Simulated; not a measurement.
# ZrGa3: stress in a strained cell

ZrGa3 is deformed so: zz strain of -2 %. What stress and forces result, by LAPW, PAW and all-electron datasets made for the crystal?

Program: an electronic-structure code. Level of theory: DFT LDA, scalar-relativistic. These are calculated values, not measurements.

## Step 1: Starting point

It takes space group I4/mmm (No. 139, tetragonal). Conventional cell: a = 3.971 Å, b = 3.971 Å, c = 8.729 Å, α = 90.00°, β = 90.00°, γ = 90.00°. Zr (site symmetry 4/mmm) has 12 Ga at 2.81 to 2.95 Å as nearest neighbours. Around Ga (site symmetry 4/mmm) lie 4 Zr at 2.81 Å and 8 Ga at 2.95 Å. Around Ga (site symmetry -4m2) lie 8 Ga at 2.81 to 2.95 Å and 4 Zr at 2.95 Å.

As a file:

```
CELL_PARAMETERS angstrom
-1.98550 1.98550 4.36450
1.98550 -1.98550 4.36450
1.98550 1.98550 -4.36450
ATOMIC_POSITIONS crystal
Zr 0.00000 0.00000 0.00000
Ga 0.50000 0.50000 0.00000
Ga 0.75000 0.25000 0.50000
Ga 0.25000 0.75000 0.50000
```

Atoms are numbered in the order of the input: Zr1, Ga2, Ga3, Ga4.

## Step 2: After the deformation

Space group I4/mmm before, I4/mmm after.

## Step 3: All-electron LAPW

The input, input.yaml:

```yaml
crystal:
  lattice:
    - [-1.9855, 1.9855, 4.27721]
    - [1.9855, -1.9855, 4.27721]
    - [1.9855, 1.9855, -4.27721]
  atoms:
    - { symbol: Zr, position: [0.0, 0.0, 0.0] }
    - { symbol: Ga, position: [0.5, 0.5, 0.0] }
    - { symbol: Ga, position: [0.75, 0.25, 0.5] }
    - { symbol: Ga, position: [0.25, 0.75, 0.5] }
kpoints:
  mp_grid: { grid: [12, 12, 12] }
  band_path:
    path:
      - [0.0, 0.0, 0.0]
      - [0.0, 0.0, 0.5]
      - [0.25, 0.25, 0.25]
      - [0.0, 0.5, 0.0]
      - [0.0, 0.0, 0.0]
      - [0.5, 0.5, -0.5]
      - [0.3038714474, 0.6961285526, -0.3038714474]
      - [-0.3038714474, 0.3038714474, 0.3038714474]
      - [0.0, 0.0, 0.0]
    npoints: 5
scf:
  occupations: { method: fermi_dirac, width: 0.03 }
hamiltonian:
  xc: lda
  pseudopotentials: { kind: all_electron, lapw: { basis_error: 0.001 } }
output:
  forces: true
  stress: true
  eigenvalues: true
```

Run with:

```sh
$ dft run input.yaml --threads 1 --pin off --max-ram 4096MiB --backend cpu --events-out ev --progress --plain --runs-dir out
```

The program printed (excerpt; [...] marks lines left out):

```text
LAPW: plane waves up to 7.765 Å⁻¹, error target 1.0e-3 eV per atom; small_component_spin mean_spin; Ga in spheres of 1.404 Å, 21 of its electrons in bands, Dirac shells []; Zr in spheres of 1.404 Å, 28 of its electrons in bands, Dirac shells []
[...]
Pseudopotentials: kind: all_electron
Pseudopotential: Zr, LAPW, valence charge 28, Koelling and Harmon's equation, gaussian nucleus
Pseudopotential: Ga, LAPW, valence charge 21, Koelling and Harmon's equation, gaussian nucleus
Functional definition: SPW92
[...]
Crystal: 4 atoms, lattice volume = 67.447 Å³
Basis set: ecut = 229.73131718716013 eV, 551 PW (Γ), FFT grids on a1+a3, a2+a3, a3, exchange–correlation at level 2
Bands: 55, of which v1, the nominal top of the filled ones, is band 46 counted from 1 (45 counted from 0)
Symmetry: 16 space group operations
Space group: I4/mmm (ITA 139), of the structure as read, at distance tolerance 4.1e-5 Å
k-points: 163 of 1728
[...]
SCF iter   1: F=—  HF=-256295.041612 eV  |F-HF|=—  |Δ(HF+E_count)|=         —  Δρ=1.68e-2  dr2=2.73e-1  ethr=3.00e-4  ⟨swp⟩=2.8  Hψ=55628  notcnv=0
[...]
the basis was enlarged: its passes take 207.8 KiB over the memory plan, 1 of 1 planned eigensolver slots
[...]
SCF iter  11: F=-256294.639082 eV  HF=-256294.639082 eV  |F-HF|=2.20e-8  |Δ(HF+E_count)|=   4.69e-8  Δρ=6.93e-6  dr2=5.16e-8  ethr=2.95e-10  ⟨swp⟩=2.0  Hψ=25899  notcnv=0
[...]
NSCF: frozen V_eff on 41 k-points
SCF converged after 11 iterations
Free energy (F): -256294.639082 eV
[...]
E sigma→0 (E₀):  -256294.636950 eV
Entropy (-TS):   -0.004264 eV (-1.066 meV/atom)
Fermi energy:    15.199790 eV
[...]
--- Forces (eV/Å), atoms counted from 1 ---
  atom   1  Zr    -0.00000000     0.00000000     0.00000000
  atom   2  Ga     0.00000000     0.00000000     0.00000000
  atom   3  Ga     0.00000000    -0.00000000     0.00000000
  atom   4  Ga     0.00000000     0.00000000     0.00000000
[...]
--- Stress (GPa, compression-positive) ---
       -7.402205       0.000000       0.000000
        0.000000      -7.402205       0.000000
        0.000000       0.000000       5.105359
  P = ⅓ Tr σ = -3.2330 GPa (-32.330 kbar)
--- Band table (eV; the first three rows and the last of 163) ---
[...]
```

It took 80 s on 1 thread of Intel Xeon 6975P-C (Granite Rapids), shared host; peak memory 1.2 GiB.

In short: pressure -3.23 GPa; no gap.

## Step 4: Frozen-core PAW

The input, input.yaml:

```yaml
crystal:
  lattice:
    - [-1.9855, 1.9855, 4.27721]
    - [1.9855, -1.9855, 4.27721]
    - [1.9855, 1.9855, -4.27721]
  atoms:
    - { symbol: Zr, position: [0.0, 0.0, 0.0] }
    - { symbol: Ga, position: [0.5, 0.5, 0.0] }
    - { symbol: Ga, position: [0.75, 0.25, 0.5] }
    - { symbol: Ga, position: [0.25, 0.75, 0.5] }
kpoints:
  mp_grid: { grid: [12, 12, 12] }
scf:
  occupations: { method: fermi_dirac, width: 0.03 }
hamiltonian:
  xc: lda
  pseudopotentials: { kind: paw }
output:
  forces: true
  stress: true
  eigenvalues: true
  efg: { contact_densities: true }
```

Run with:

```sh
$ dft run input.yaml --threads 1 --pin off --max-ram 4096MiB --backend cpu --events-out ev --progress --plain --runs-dir out
```

The program printed (excerpt; [...] marks lines left out):

```text
Zr: output.efg is read without spin–orbit coupling, which moves field gradients at and beside such atoms by some per cent and up to a factor of two; PAW files take it under magnetization.noncollinear and magnetization.spin_orbit
[...]
Pseudopotentials: kind: paw
Pseudopotential: Zr, paw, valence charge 12, recommended cutoff 420 eV (normal)
Pseudopotential: Ga, paw, valence charge 13, recommended cutoff 420 eV (normal)
[... 1 set-up line as earlier in the session ...]
[...]
Crystal: 4 atoms, lattice volume = 67.447 Å³
Basis set: ecut = 420 eV, 1347 PW (Γ)
Bands: 31, of which v1, the nominal top of the filled ones, is band 26 counted from 1 (25 counted from 0)
[... 2 set-up lines as earlier in the session ...]
k-points: 163 of 1728
[...]
--- Stress (GPa, compression-positive) ---
       -7.447836       0.000000       0.000000
        0.000000      -7.447836       0.000000
        0.000000       0.000000       5.064410
  P = ⅓ Tr σ = -3.2771 GPa (-32.771 kbar)
--- PAW observables at the nuclei: V_zz in 10²¹ V/m², potentials from the cell's mean, atoms counted from 1 ---
  atom   1  Zr V_zz =    -5.814859   η = 0.0000   by run symmetry: allowed
            electrostatic potential = -5928.318241 V   contact ρ = 488365.818536 e/Å³
  atom   2  Ga V_zz =    +9.621139   η = 0.0000   by run symmetry: allowed
            electrostatic potential = -4137.057500 V   contact ρ = 186488.058723 e/Å³
  atom   3  Ga V_zz =    -5.124305   η = 0.0000   by run symmetry: allowed
            electrostatic potential = -4137.088465 V   contact ρ = 186475.033607 e/Å³
  atom   4  Ga V_zz =    -5.124305   η = 0.0000   by run symmetry: allowed
            electrostatic potential = -4137.088465 V   contact ρ = 186475.033607 e/Å³
--- Band table (eV; the first three rows and the last of 163) ---
[...]
```

It took 12 s on 1 thread of Intel Xeon 6975P-C (Granite Rapids), shared host; peak memory 0.64 GiB.

Result: pressure -3.28 GPa; no gap; Vzz Zr1 -5.81 (η = 0.00), Ga2 9.62 (η = 0.00), Ga3 -5.12 (η = 0.00) (10²¹ V/m²).

## Step 5: Datasets made for this crystal

input.yaml, as its differences from that of step 4:

```diff
@@ -16,3 +16,3 @@
   xc: lda
-  pseudopotentials: { kind: paw }
+  pseudopotentials: { kind: all_electron, datasets: crystal }
 output:
```

Run with:

```sh
$ dft run input.yaml --threads 1 --pin off --max-ram 4096MiB --backend cpu --events-out ev --progress --plain --runs-dir out
```

The program printed (excerpt; [...] marks lines left out):

```text
[...]
Zr: output.efg is read without spin–orbit coupling, which moves field gradients at and beside such atoms by some per cent and up to a factor of two; PAW files take it under magnetization.noncollinear and magnetization.spin_orbit
[...]
[... 1 set-up line as earlier in the session ...]
Pseudopotential: Zr, paw, valence charge 12, recommended cutoff 240 eV (normal), Koelling and Harmon's equation, gaussian nucleus
Pseudopotential: Ga, paw, valence charge 13, recommended cutoff 240 eV (normal), Koelling and Harmon's equation, gaussian nucleus
[... 1 set-up line as earlier in the session ...]
[...]
Crystal: 4 atoms, lattice volume = 67.447 Å³
Basis set: ecut = 240 eV, 551 PW (Γ)
Bands: 31, of which v1, the nominal top of the filled ones, is band 26 counted from 1 (25 counted from 0)
[... 2 set-up lines as earlier in the session ...]
[...]
--- Stress (GPa, compression-positive) ---
       -7.401896       0.000000       0.000000
        0.000000      -7.401896      -0.000000
       -0.000000       0.000000       5.105825
  P = ⅓ Tr σ = -3.2327 GPa (-32.327 kbar)
--- PAW observables at the nuclei: V_zz in 10²¹ V/m², potentials from the cell's mean, atoms counted from 1 ---
  atom   1  Zr V_zz =    -5.883781   η = 0.0000   by run symmetry: allowed
            electrostatic potential = -5924.231095 V   contact ρ = 488422.672066 e/Å³
  atom   2  Ga V_zz =    +9.570732   η = 0.0000   by run symmetry: allowed
            electrostatic potential = -4133.626168 V   contact ρ = 186554.661956 e/Å³
  atom   3  Ga V_zz =    -5.149064   η = 0.0000   by run symmetry: allowed
            electrostatic potential = -4133.670727 V   contact ρ = 186541.634395 e/Å³
  atom   4  Ga V_zz =    -5.149064   η = -0.0000   by run symmetry: allowed
            electrostatic potential = -4133.670727 V   contact ρ = 186541.634395 e/Å³
--- Band table (eV; the first three rows and the last of 163) ---
[... band rows left out ...]
[...]
```

Wall time 35 s (1 thread of Intel Xeon 6975P-C (Granite Rapids), shared host); peak memory 1.1 GiB.

This run gives: pressure -3.23 GPa; no gap; Vzz Zr1 -5.88 (η = 0.00), Ga2 9.57 (η = 0.00), Ga3 -5.15 (η = 0.00) (10²¹ V/m²).

## Step 6: Side by side

Stress (GPa, compression positive):

```
          method     xx     yy    zz    yz    xz    xy
            LAPW  -7.40  -7.40  5.11  0.00  0.00  0.00
             PAW  -7.45  -7.45  5.06  0.00  0.00  0.00
crystal datasets  -7.40  -7.40  5.11  0.00  0.00  0.00
```

| method | pressure (GPa) | Vzz Zr1 (10²¹ V/m²) | Vzz Ga2 (10²¹ V/m²) | Vzz Ga3 (10²¹ V/m²) | SCF cycles, all passes |
| --- | --- | --- | --- | --- | --- |
| LAPW | -3.23 | – | – | – | 11 |
| PAW | -3.28 | -5.81 | 9.62 | -5.12 | 8 |
| crystal datasets | -3.23 | -5.88 | 9.57 | -5.15 | 10 |

## Step 7: Outcome

```
                                 quantity                                              value
                                 pressure  LAPW -3.23, PAW -3.28, crystal datasets -3.23 GPa
largest shear or deviatoric stress (LAPW)                                           8.34 GPa
```

**Reading.** The largest part of the stress beyond the pressure is 8.34 GPa in size, in the zz component; the atoms are carried along and not relaxed. No run of the undeformed cell stands beside it, so the pressure holds what the given cell had before the change. PAW: stress within 0.05 GPa of LAPW. Crystal datasets: stress within 0.01 GPa of LAPW.
